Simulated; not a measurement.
# CH7BSSi: a spread of methods and bases

Aim: run CH7BSSi under a spread of inputs, and see what each costs and gives.

Program: an electronic-structure code, Gaussian basis. Level of theory: the settings change from run to run. These are calculated values, not measurements.

## (1) The molecule

An earlier PBE0-D4 in a triple-zeta def2 set relaxation fixed the geometry.

11 atoms, charge 0, spin multiplicity 1.

Atoms are counted from 1 here; the program's logs count them from 0.

Bond lengths: B1–Si2 2.008 Å, B1–H5 1.195 Å, B1–H6 1.197 Å, Si2–C3 1.874 Å, Si2–S4 2.149 Å, Si2–H7 1.497 Å, C3–H8 1.092 Å, C3–H9 1.092 Å, C3–H10 1.093 Å, S4–H11 1.344 Å. Angles: Si2–B1–H5 122.8°, Si2–B1–H6 119.8°, H5–B1–H6 117.4°, B1–Si2–C3 114.1°, B1–Si2–S4 107.5°, B1–Si2–H7 105.9°, C3–Si2–S4 111.2°, C3–Si2–H7 108.3°, S4–Si2–H7 109.7°, Si2–C3–H8 110.9°, Si2–C3–H9 110.8°, Si2–C3–H10 110.1°, H8–C3–H9 108.1°, H8–C3–H10 108.6°, H9–C3–H10 108.2°, Si2–S4–H11 95.7°.

## (2) CAM-B3LYP/def2-TZVPD

Options: unrestricted orbitals, atoms shaken by 0.03 Å.

The input, in.yaml:

```yaml
crystal:
  periodic: [false, false, false]
  atoms:
    - {symbol: B, position_ang: [-0.607297, 1.912176, -0.380908]}
    - {symbol: Si, position_ang: [0.086996, -0.030261, -0.527128]}
    - {symbol: C, position_ang: [0.670765, -0.710081, 1.123500]}
    - {symbol: S, position_ang: [-1.442819, -1.222138, -1.399987]}
    - {symbol: H, position_ang: [-1.553429, 2.192338, -0.979391]}
    - {symbol: H, position_ang: [-0.042157, 2.700088, 0.409507]}
    - {symbol: H, position_ang: [1.292329, 0.098752, -1.401591]}
    - {symbol: H, position_ang: [-0.162013, -0.800177, 1.878309]}
    - {symbol: H, position_ang: [1.141564, -1.712787, 0.959796]}
    - {symbol: H, position_ang: [1.442208, -0.081198, 1.558860]}
    - {symbol: H, position_ang: [-0.716400, -2.362024, -1.363993]}
basis:
  gaussian: {orbitals: def2-TZVPD}
magnetization: {spin_polarized: true, initial_magnetization: 0}
hamiltonian: {xc: {name: CAM-B3LYP}}
output: {forces: true}
```

Command:

```console
dft run in.yaml --threads 2 --pin off --events-out ev --progress --plain --max-ram 4352MiB
```

Log (excerpt; [...] marks lines left out):

```text
Functional definition: CAM-B3LYP
  name "CAM-B3LYP"
  cite "Yanai, Tew & Handy, Chem. Phys. Lett. 393, 51 (2004) doi:10.1016/j.cplett.2004.06.011"
  cite "Iikura, Tsuneda, Yanai & Hirao, J. Chem. Phys. 115, 3540 (2001) doi:10.1063/1.1383587"
  cite "Becke, Phys. Rev. A 38, 3098 (1988) doi:10.1103/PhysRevA.38.3098"
  cite "Lee, Yang & Parr, Phys. Rev. B 37, 785 (1988) doi:10.1103/PhysRevB.37.785"
  cite "Vosko, Wilk & Nusair, Can. J. Phys. 58, 1200 (1980) doi:10.1139/p80-159"
[...]
  # Exact exchange under (alpha + beta erf(omega r))/r, Becke's under what is left of 1/r.
[...]
1276 factors; their error is unknown
564 factors; integrals over basis functions are off by at most 3.2e-5 eV
[...]
mean field -20540.74480328 eV, -754.8584485038 hartree, gradient 6.9e-5 eV, S^2 0.000000; 0 other end points of the search recorded, 0 dependent functions left out
[...]
reference -20540.74497136 eV, -754.8584546806 hartree; 24, 24 occupied and 202, 202 virtual orbitals, 1276 factors
Total energy: -20540.74497136 eV, -754.8584546806 hartree
Atom 0 at    -0.607297     1.912176    -0.380908 Å, force     1.252870    -0.674183     1.346489 eV/Å
Atom 1 at     0.086996    -0.030261    -0.527128 Å, force     0.318214     1.310383     0.460752 eV/Å
Atom 2 at     0.670765    -0.710081     1.123500 Å, force    -0.446207    -0.975558     0.373614 eV/Å
Atom 3 at    -1.442819    -1.222138    -1.399987 Å, force     0.098920    -0.425532    -0.112685 eV/Å
Atom 4 at    -1.553429     2.192338    -0.979391 Å, force    -0.668561     0.604726    -0.462109 eV/Å
Atom 5 at    -0.042157     2.700088     0.409507 Å, force    -0.599039    -0.644726    -0.944523 eV/Å
Atom 6 at     1.292329     0.098752    -1.401591 Å, force    -0.123456    -0.216645    -0.040269 eV/Å
Atom 7 at    -0.162013    -0.800177     1.878309 Å, force     0.825869    -0.031578    -0.832337 eV/Å
Atom 8 at     1.141564    -1.712787     0.959796 Å, force    -0.508428     0.673842     0.270570 eV/Å
Atom 9 at     1.442208    -0.081198     1.558860 Å, force     0.078642     0.202575    -0.014748 eV/Å
Atom 10 at    -0.716400    -2.362024    -1.363993 Å, force    -0.228824     0.176698    -0.044754 eV/Å
Dipole moment:     0.210403    -0.036921     0.182498 e Å
```

It took 26 s on 2 threads of Arm Neoverse N1, shared host; peak memory 0.94 GiB.

Largest force 1.959 eV/Å, dipole 1.35 D, ⟨S²⟩ 0.000.

## (3) LC-wPBE/cc-pVTZ-DK

Options: atoms shaken by 0.03 Å.

The input, in.yaml:

```yaml
crystal:
  periodic: [false, false, false]
  atoms:
    - {symbol: B, position_ang: [-0.577862, 1.898715, -0.322249]}
    - {symbol: Si, position_ang: [0.136182, 0.020539, -0.436199]}
    - {symbol: C, position_ang: [0.711376, -0.719721, 1.138806]}
    - {symbol: S, position_ang: [-1.433216, -1.185823, -1.353767]}
    - {symbol: H, position_ang: [-1.585140, 2.246099, -0.970209]}
    - {symbol: H, position_ang: [-0.107934, 2.643947, 0.360133]}
    - {symbol: H, position_ang: [1.304699, 0.056626, -1.423279]}
    - {symbol: H, position_ang: [-0.162218, -0.756812, 1.878750]}
    - {symbol: H, position_ang: [1.153087, -1.661345, 0.951693]}
    - {symbol: H, position_ang: [1.416206, -0.142493, 1.557549]}
    - {symbol: H, position_ang: [-0.679462, -2.393587, -1.330842]}
basis:
  gaussian: {orbitals: cc-pVTZ-DK}
hamiltonian: {xc: {name: LC-wPBE}}
output: {forces: true}
```

Same command.

Log (excerpt; [...] marks lines left out):

```text
Functional definition: LC-wPBE
  name "LC-wPBE"
  cite "Vydrov & Scuseria, J. Chem. Phys. 125, 234109 (2006) doi:10.1063/1.2409292"
  cite "Heyd & Scuseria, J. Chem. Phys. 120, 7274 (2004) doi:10.1063/1.1668634"
  cite "Ernzerhof & Perdew, J. Chem. Phys. 109, 3313 (1998) doi:10.1063/1.476928"
  cite "Perdew, Burke & Ernzerhof, Phys. Rev. Lett. 77, 3865 (1996) doi:10.1103/PhysRevLett.77.3865"
  parent pbe
[...]
1337 factors; their error is unknown
447 factors; integrals over basis functions are off by at most 3.1e-5 eV
[...]
mean field -20581.47669104 eV, -756.3553177697 hartree, gradient 6.4e-5 eV, S^2 0.000000; 0 other end points of the search recorded, 0 dependent functions left out
[...]
reference -20581.47669105 eV, -756.3553177700 hartree; 24, 24 occupied and 202, 202 virtual orbitals, 1337 factors
Total energy: -20581.47669105 eV, -756.3553177700 hartree
Relativity: scalar
[...]
Atom 1 at     0.136182     0.020539    -0.436199 Å, force    -0.175717     0.059815    -1.465884 eV/Å
Atom 2 at     0.711376    -0.719721     1.138806 Å, force    -3.909646    -0.983933     0.147739 eV/Å
Atom 3 at    -1.433216    -1.185823    -1.353767 Å, force     1.365043    -1.343027     0.293461 eV/Å
Atom 4 at    -1.585140     2.246099    -0.970209 Å, force     1.002365    -0.294703     0.537756 eV/Å
Atom 5 at    -0.107934     2.643947     0.360133 Å, force     0.999074     1.620488     1.323278 eV/Å
Atom 6 at     1.304699     0.056626    -1.423279 Å, force    -0.417877     0.026328     0.423562 eV/Å
Atom 7 at    -0.162218    -0.756812     1.878750 Å, force     1.274558    -0.342593    -1.074501 eV/Å
Atom 8 at     1.153087    -1.661345     0.951693 Å, force     0.149775    -1.264464     0.018158 eV/Å
Atom 9 at     1.416206    -0.142493     1.557549 Å, force     2.709947     2.306496     1.579598 eV/Å
Atom 10 at    -0.679462    -2.393587    -1.330842 Å, force    -1.017394     1.597906    -0.034856 eV/Å
Dipole moment:     0.311787     0.027745     0.306706 e Å
```

It took 9 s on 2 threads of Arm Neoverse N1, shared host.

Largest force 4.034 eV/Å, dipole 2.10 D.

## (4) wB97/6-31G

Options: coordinates scaled by 0.92, the search for lower states set to full.

The input, in.yaml:

```yaml
crystal:
  periodic: [false, false, false]
  atoms:
    - {symbol: B, position_ang: [-0.572004, 1.718573, -0.307337]}
    - {symbol: Si, position_ang: [0.095947, 0.001651, -0.445533]}
    - {symbol: C, position_ang: [0.624677, -0.669887, 1.051355]}
    - {symbol: S, position_ang: [-1.307152, -1.116447, -1.276370]}
    - {symbol: H, position_ang: [-1.455955, 2.059936, -0.865362]}
    - {symbol: H, position_ang: [-0.057421, 2.455939, 0.329221]}
    - {symbol: H, position_ang: [1.181418, 0.086825, -1.288968]}
    - {symbol: H, position_ang: [-0.136687, -0.738150, 1.702916]}
    - {symbol: H, position_ang: [1.003359, -1.590816, 0.915368]}
    - {symbol: H, position_ang: [1.341789, -0.091743, 1.455475]}
    - {symbol: H, position_ang: [-0.657804, -2.168504, -1.251722]}
basis:
  gaussian: {orbitals: 6-31G}
hamiltonian: {xc: {name: wB97}}
scf: {lower_state_search: full}
```

The command is unchanged.

Log (excerpt; [...] marks lines left out):

```text
Functional definition: wB97
  name "wB97"
  cite "Chai & Head-Gordon, J. Chem. Phys. 128, 084106 (2008) doi:10.1063/1.2834918"
  cite "Becke, J. Chem. Phys. 107, 8554 (1997) doi:10.1063/1.475007"
[...]
  # The coefficients of nought are those of the uniform gas.
[...]
      + integral(e_c_pw_opposite_spin*poly(b97_u_opposite, 1, cos1, cos2, cos3, cos4))
757 factors; integrals over basis functions are off by at most 2.1e-4 eV
364 factors; integrals over basis functions are off by at most 1.0e-5 eV
[...]
mean field -20533.79718694 eV, -754.6031283125 hartree, gradient 4.1e-5 eV, S^2 0.000000; 0 other end points of the search recorded, 0 dependent functions left out
reference -20533.79717846 eV, -754.6031280007 hartree; 24, 24 occupied and 34, 34 virtual orbitals, 757 factors
Total energy: -20533.79717846 eV, -754.6031280007 hartree
```

Wall time 4.6 s (2 threads of Arm Neoverse N1, shared host).

## (5) BHLYP/cc-pVTZ

This run has D4 dispersion.

The input, in.yaml:

```yaml
crystal:
  periodic: [false, false, false]
  atoms:
    - {symbol: B, position_ang: [-0.621743, 1.868014, -0.334062]}
    - {symbol: Si, position_ang: [0.104290, 0.001795, -0.484275]}
    - {symbol: C, position_ang: [0.678997, -0.728138, 1.142777]}
    - {symbol: S, position_ang: [-1.420817, -1.213530, -1.387359]}
    - {symbol: H, position_ang: [-1.582559, 2.239060, -0.940611]}
    - {symbol: H, position_ang: [-0.062415, 2.669499, 0.357848]}
    - {symbol: H, position_ang: [1.284150, 0.094375, -1.401052]}
    - {symbol: H, position_ang: [-0.148572, -0.802337, 1.850996]}
    - {symbol: H, position_ang: [1.090608, -1.729147, 0.994966]}
    - {symbol: H, position_ang: [1.458466, -0.099721, 1.582038]}
    - {symbol: H, position_ang: [-0.715005, -2.357069, -1.360567]}
basis:
  gaussian: {orbitals: cc-pVTZ}
hamiltonian: {xc: {name: BHLYP}, dispersion: d4}
```

Same command.

Log:

```text
Functional definition: BHLYP
  name "BHLYP"
  cite "Becke, J. Chem. Phys. 98, 1372 (1993) doi:10.1063/1.464304"
  cite "Becke, Phys. Rev. A 38, 3098 (1988) doi:10.1103/PhysRevA.38.3098"
  cite "Lee, Yang & Parr, Phys. Rev. B 37, 785 (1988) doi:10.1103/PhysRevB.37.785"
  parameter a = 0.5
  exchange = (1 - a)*b88_x + a*exact_x
  correlation = lyp_c
1488 factors; their error is unknown
mean field evaluation 1: about -20537.0588 eV, gradient 3.9e1 eV
mean field evaluation 2: about -20538.2389 eV, gradient 3.2e1 eV
mean field evaluation 4: about -20540.6988 eV, gradient 1.1e0 eV
mean field evaluation 8: about -20540.8209 eV, gradient 3.0e-1 eV
mean field evaluation 16: about -20540.8210 eV, gradient 3.8e-5 eV
mean field -20540.82100158 eV, -754.8612487396 hartree, gradient 3.8e-5 eV, S^2 0.000000; 0 other end points of the search recorded, 0 dependent functions left out
reference -20540.82119333 eV, -754.8612557862 hartree; 24, 24 occupied and 202, 202 virtual orbitals, 1488 factors
Total energy: -20541.13132755 eV, -754.8726530085 hartree
```

Wall time 6.5 s (2 threads of Arm Neoverse N1, shared host).

## (6) wB97/def2-mTZVPP

Set apart from the defaults: charge -1, multiplicity 2, density fitting with cc-pVTZ-jkfit, the search for lower states set to light.

Edit in.yaml of step 5 so:

```diff
@@ -15,3 +15,6 @@
 basis:
-  gaussian: {orbitals: cc-pVTZ}
-hamiltonian: {xc: {name: BHLYP}, dispersion: d4}
+  gaussian: {orbitals: def2-mTZVPP, fitting: {mean_field: cc-pVTZ-jkfit}}
+total_charge: -1
+magnetization: {spin_polarized: true, initial_magnetization: 1}
+hamiltonian: {xc: {name: wB97}}
+scf: {lower_state_search: light}
```

Same command.

Log (excerpt; [...] marks lines left out):

```text
Functional definition: wB97
  name "wB97"
  cite "Chai & Head-Gordon, J. Chem. Phys. 128, 084106 (2008) doi:10.1063/1.2834918"
  cite "Becke, J. Chem. Phys. 107, 8554 (1997) doi:10.1063/1.475007"
[...]
  # The coefficients of nought are those of the uniform gas.
[...]
      + integral(e_c_pw_opposite_spin*poly(b97_u_opposite, 1, cos1, cos2, cos3, cos4))
610 factors; integrals over basis functions are off by at most 2.5e-1 eV
610 factors; integrals over basis functions are off by at most 1.9e-5 eV
[...]
mean field -20541.05670695 eV, -754.8699107521 hartree, gradient 8.8e-5 eV, S^2 0.753485; 0 other end points of the search recorded, 0 dependent functions left out
reference -20541.05669720 eV, -754.8699103939 hartree; 25, 24 occupied and 102, 103 virtual orbitals, 610 factors
Total energy: -20541.05669720 eV, -754.8699103939 hartree
```

Run time: 14 s. Hardware: 2 threads of Arm Neoverse N1, shared host.

⟨S²⟩ 0.753.

[end of part 1 of 2]
